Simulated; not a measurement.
# LiCl2: a trial structure relaxed, part 2 of 2

The task: take a trial cell of LiCl2 to zero force and stress.

DFT PBE, scalar-relativistic, plane waves, PAW. The steps go on from the part before.

**4. Another rough relaxation**

The end of the coarse run is made exact in the group found at a tolerance of 0.06 Å and reduced to its primitive cell.

input.yaml

```yaml
crystal:
  lattice:
    - [4.7685370556, 0.0, 0.0]
    - [-2.3842685278, 4.1296742291, 0.0]
    - [0.0, 0.0, 3.5984017174]
  atoms:
    - { symbol: Li, position: [0.0, 0.0, 0.0] }
    - { symbol: Cl, position: [0.3333333333, 0.6666666667, 0.5] }
    - { symbol: Cl, position: [0.6666666667, 0.3333333333, 0.5] }
basis:
  ecutwfc: 420
kpoints:
  mp_grid: { grid: [6, 6, 6] }
hamiltonian:
  xc: pbe
scf:
  occupations: { method: gaussian, width: 0.1 }
  lower_state_search: "off"
output:
  forces: true
  stress: true
  eigenvalues: true
relax:
  adjacent_minimum: "off"
  f_tol: 0.04
  max_steps: 70
  cell: { stress_tol: 0.4 }
```

Started as:

```sh
$ dft run input.yaml --threads 1 --pin off --max-ram 2048MiB --backend cpu --events-out ev --progress --plain --runs-dir out
```

The program printed, shortened:

```text
[...]
relax step   2: F+E_penalty+E_count = -2365.38301784 eV  Δ(F+E_penalty+E_count) = -5.753e-9 eV  max|allowed force component| = 1.850e-17 eV/Å  Δτ_max = 0.0000 Å  P = +0.100 GPa  Ω = 70.862 Å³  stress off target by 1.15e-1 GPa  SCF on the basis re-selected at this cell (its energy is not [...]
SCF converged after 6 iterations
Free energy (F): -2365.383018 eV
[...]
E sigma→0 (E₀):  -2365.379603 eV
Entropy (-TS):   -0.006830 eV (-2.277 meV/atom)
Fermi energy:    1.913688 eV
[...]
--- Forces (eV/Å), atoms counted from 1 ---
  atom   1  Li     0.00000000     0.00000000     0.00000000
  atom   2  Cl     0.00000000    -0.00000000     0.00000000
  atom   3  Cl     0.00000000    -0.00000000     0.00000000
[...]
--- Stress (GPa, compression-positive) ---
        0.092955       0.000000       0.000000
        0.000000       0.092955       0.000000
        0.000000       0.000000       0.114883
  P = ⅓ Tr σ = 0.1003 GPa (1.003 kbar)
--- Band table (eV; the first three rows and the last of 28) ---
  k-point 0: bands = ["-45.0853", "-13.3033", "-11.1326", "-1.9010", "-1.9010", "-0.1358", "0.8116", "0.8116", "1.4755", "5.0584", "9.3859", "9.8149", "9.8149"]
[...]
--- Relaxed structure (1 steps of the walk, 1 accepted, 1 SCFs on fresh bases) ---
  F+E_penalty+E_count = -2365.38301784 eV   max|allowed force component| = 1.850e-17 eV/Å   (the final SCF, on the basis selected at the relaxed cell)
  cell:  # Å, volume = 70.8615 Å³
    - [4.768537055636346, 0.0, 0.0]
    - [-2.384268527818173, 4.129674229068524, 0.0]
    - [0.0, 0.0, 3.5984017174]
  atoms:
    - { symbol: Li, position: [0.0, 0.0, 0.0] }
    - { symbol: Cl, position: [0.33333333333333326, 0.6666666666666665, 0.49999999999999994] }
    - { symbol: Cl, position: [0.6666666666666666, 0.33333333333333326, 0.49999999999999994] }
```

Wall time 4.2 s (1 thread of Arm Neoverse V1, shared host); peak memory 0.32 GiB.

**5. Full relaxation**

The end of the coarse run is made exact in the group found at a tolerance of 0.06 Å and reduced to its primitive cell.

input.yaml: that of step 4 with these lines changed.

```diff
@@ -12,3 +12,3 @@
 kpoints:
-  mp_grid: { grid: [6, 6, 6] }
+  mp_grid: { grid: [12, 12, 14] }
 hamiltonian:
@@ -17,3 +17,2 @@
   occupations: { method: gaussian, width: 0.1 }
-  lower_state_search: "off"
 output:
@@ -22,6 +21,10 @@
   eigenvalues: true
+  write_density: true
+  write_potential: true
+  elf: true
+  volumetric_format: npy
 relax:
   adjacent_minimum: "off"
-  f_tol: 0.04
-  max_steps: 70
-  cell: { stress_tol: 0.4 }
+  f_tol: 0.01
+  max_steps: 80
+  cell: { stress_tol: 0.05 }
```

Started as:

```sh
$ dft run input.yaml --threads 1 --pin off --max-ram 2048MiB --backend cpu --events-out ev --progress --plain --runs-dir out
```

The program printed, shortened:

```text
Warning: RAYON_NUM_THREADS=1 ignored (pool sized by the plan → 1); use --threads N
[...]
Pseudopotentials: kind: paw
Pseudopotential: Li, paw, valence charge 3, recommended cutoff 420 eV (normal), Li.paw
Pseudopotential: Cl, paw, valence charge 7, recommended cutoff 420 eV (normal), Cl.paw
Functional definition: PBE
[...]
Crystal: 3 atoms, lattice volume = 70.862 Å³
Basis set: ecut = 420 eV, 1327 PW (Γ), exchange–correlation on 64×64×50 points (8 copies of the dense FFT grid, shifted against one another)
Bands: 13, of which v1, the nominal top of the filled ones, is band 9 counted from 1 (8 counted from 0)
Symmetry: 24 space group operations
Space group: P6/mmm (ITA 191), of the structure as read, at distance tolerance 4.1e-5 Å
k-points: 152 of 2016
[...]
SCF iter   1: F=—  HF=-2365.377290 eV  |F-HF|=—  |Δ(HF+E_count)|=         —  Δρ=1.65e-3  dr2=1.04e-3  ethr=1.77e-3  ⟨swp⟩=5.8  Hψ=10930  notcnv=0
[...]
--- Stress (GPa, compression-positive) ---
        0.003311      -0.000000       0.000000
        0.000000       0.003311       0.000000
        0.000000       0.000000      -0.005042
  P = ⅓ Tr σ = 0.0005 GPa (0.005 kbar)
--- Band table (eV; the first three rows and the last of 152) ---
  k-point 0: bands = ["-45.1585", "-13.3292", "-11.1881", "-1.9295", "-1.9295", "-0.1852", "0.7634", "0.7634", "1.4105", "4.9883", "9.3331", "9.7334", "9.7334"]
[...]
--- Relaxed structure (3 steps of the walk, 3 accepted, 1 SCFs on fresh bases) ---
  F+E_penalty+E_count = -2365.37729133 eV   max|allowed force component| = 3.053e-16 eV/Å   (the final SCF, on the basis selected at the relaxed cell)
  cell:  # Å, volume = 71.3852 Å³
    - [4.7788688714609115, 0.0, 0.0]
    - [-2.3894344357304558, 4.13862184403982, 0.0]
    - [0.0, 0.0, 3.609336907510562]
  atoms:
    - { symbol: Li, position: [7.457830901425478e-35, 4.145454661517812e-35, 0.0] }
    - { symbol: Cl, position: [0.33333333333333326, 0.6666666666666665, 0.5] }
    - { symbol: Cl, position: [0.6666666666666666, 0.33333333333333326, 0.5] }
```

Wall time 35 s (1 thread of Arm Neoverse V1, shared host); peak memory 0.42 GiB.

The steps of the relaxation:

```
step  energy from step 1 (eV/cell)  largest force component (eV/Å)  pressure (GPa)  volume (Å³)
   1                        0.0000                          0.0000            0.15        70.86
   2                       -0.0002                          0.0000            0.04        71.19
   3                       -0.0002                          0.0000            0.00        71.39
   4                       -0.0002                          0.0000            0.00        71.39
```

Step 1 is the start. Step 4 repeats the geometry before it on a plane-wave basis chosen anew for that cell, so its energy need not be comparable with the rows above.

|  | before | after | change |
| --- | --- | --- | --- |
| a (Å) | 4.769 | 4.779 | +0.2 % |
| b (Å) | 4.769 | 4.779 | +0.2 % |
| c (Å) | 3.598 | 3.609 | +0.3 % |
| volume (Å³/atom) | 23.62 | 23.80 | +0.7 % |
| shortest distance (Å) | 2.753 | 2.759 | +0.2 % |
| space group (0.01 Å) | P6/mmm | P6/mmm | same |

Forces and stress were held to the start's 24 operations: a distortion of lower symmetry was not tested.

Density in a lattice plane of the grid's cell (edges 4.78 and 4.78 Å, at 0.500 of the third edge), which holds Cl.

Ten even steps from ' ' (0.01 e/Å³) to '@' (1.77 e/Å³):
```
                  ............                  
              ....::----::::....                
          ....--==++****==--::..                
        ..::==**%%@@@@%%##==::..                
      ..::==##@@%%##%%@@##==::..                
    ..::==##@@**::--##@@##--..                  
    ..--**@@%%--  ==@@%%==::..                  
  ..::==##@@%%++**%%%%++::..    ......::......  
....::==##@@@@@@@@##++::........::--====--::....
....::--++######++--::......::--++######++--::..
......::--====--::........::++##@@@@@@@@##==::..
    ......::......    ..::++%%%%**++%%@@##==::..
                    ..::==%%@@==  --%%@@**--..  
                    ..--##@@##--::**@@##==::..  
                  ..::==##@@%%##%%@@##==::..    
                  ..::==##%%@@@@%%**==::..      
                  ..::--==****++==--....        
                  ....::::----::....            
                    ............                
                      ......                    
```
Columns run along the first of these edges and rows up along the second, over one cell in 24 and 20 even steps from the bottom left corner. Atoms in the plane (fractional): Cl at (0.33, 0.67), Cl at (0.67, 0.33).

ELF in the same plane.

Ten even steps from ' ' (0.01) to '@' (0.86):
```
          ....::::------------::::....          
      ..::--++**############**++==--..          
    ..--++##%%@@@@@@@@@@@@@@%%##**--..          
    ::++##@@@@@@@@@@@@@@@@@@@@%%++::..          
  ..--##@@@@@@@@%%##%%@@@@@@@@##--..  ..........
....++%%@@@@@@**====##@@@@@@##==......--====::..
..::**@@@@@@##==--++%%@@@@##==....--++**##**==..
..::**@@@@@@##****%%@@@@##==..::==**%%%%%%##++::
..--##@@@@@@@@@@@@@@@@##--..::++%%@@@@@@@@%%**::
..--**@@@@@@@@@@@@@@**--..--**@@@@@@@@@@@@@@**--
..::**%%@@@@@@@@%%++::..--##@@@@@@@@@@@@@@@@##--
..::++##%%%%%%**==::..==##@@@@%%****##@@@@@@**::
....==**##**++--....==##@@@@%%++--==##@@@@@@**::
....::====--......==##@@@@@@##====**@@@@@@%%++..
  ..........  ..--##@@@@@@@@%%##%%@@@@@@@@##--..
            ..::++%%@@@@@@@@@@@@@@@@@@@@##++::  
            ..--**##%%@@@@@@@@@@@@@@%%##++--..  
            ..--==++**############**++--::..    
            ....::::------------::::....        
              ......................            
```
Columns run along the first of these edges and rows up along the second, over one cell in 24 and 20 even steps from the bottom left corner. Atoms in the plane (fractional): Cl at (0.33, 0.67), Cl at (0.67, 0.33).

Both are smooth fields of the valence electrons: close to the nuclei they are not physical.

The highest ELF values outside the cores: 0.90 beside Cl, off the lines to its neighbours, 0.9 Å from Cl.

**6. Summary of results**

The summary covers parts 1 to 2. Changes of volume or cell count from the first structure of part 1.

| quantity | value |
| --- | --- |
| symmetry at the end (tolerance 0.05 Å) | space group P6/mmm (No. 191) |
| conventional cell | a = 4.779 Å, b = 4.779 Å, c = 3.609 Å, α = 90.00°, β = 90.00°, γ = 120.00° |
| volume | 23.80 Å³/atom |
| energy over the elements (uncorrected; H, N, O, F and Cl as molecules) | -0.60 eV/atom |
| gap on the mesh | none (metal) |

The space group P6/mmm (No. 191) is kept, and the volume per atom grows by 4.9 % from the first guess. It lies below the elements, which doesn't yet make it stable: competing phases were not computed in this session. No finished test with a distortion of lower symmetry is shown, so the end may be a saddle point. Spin polarisation is off in the runs that give these values; a magnetic solution could lie lower.
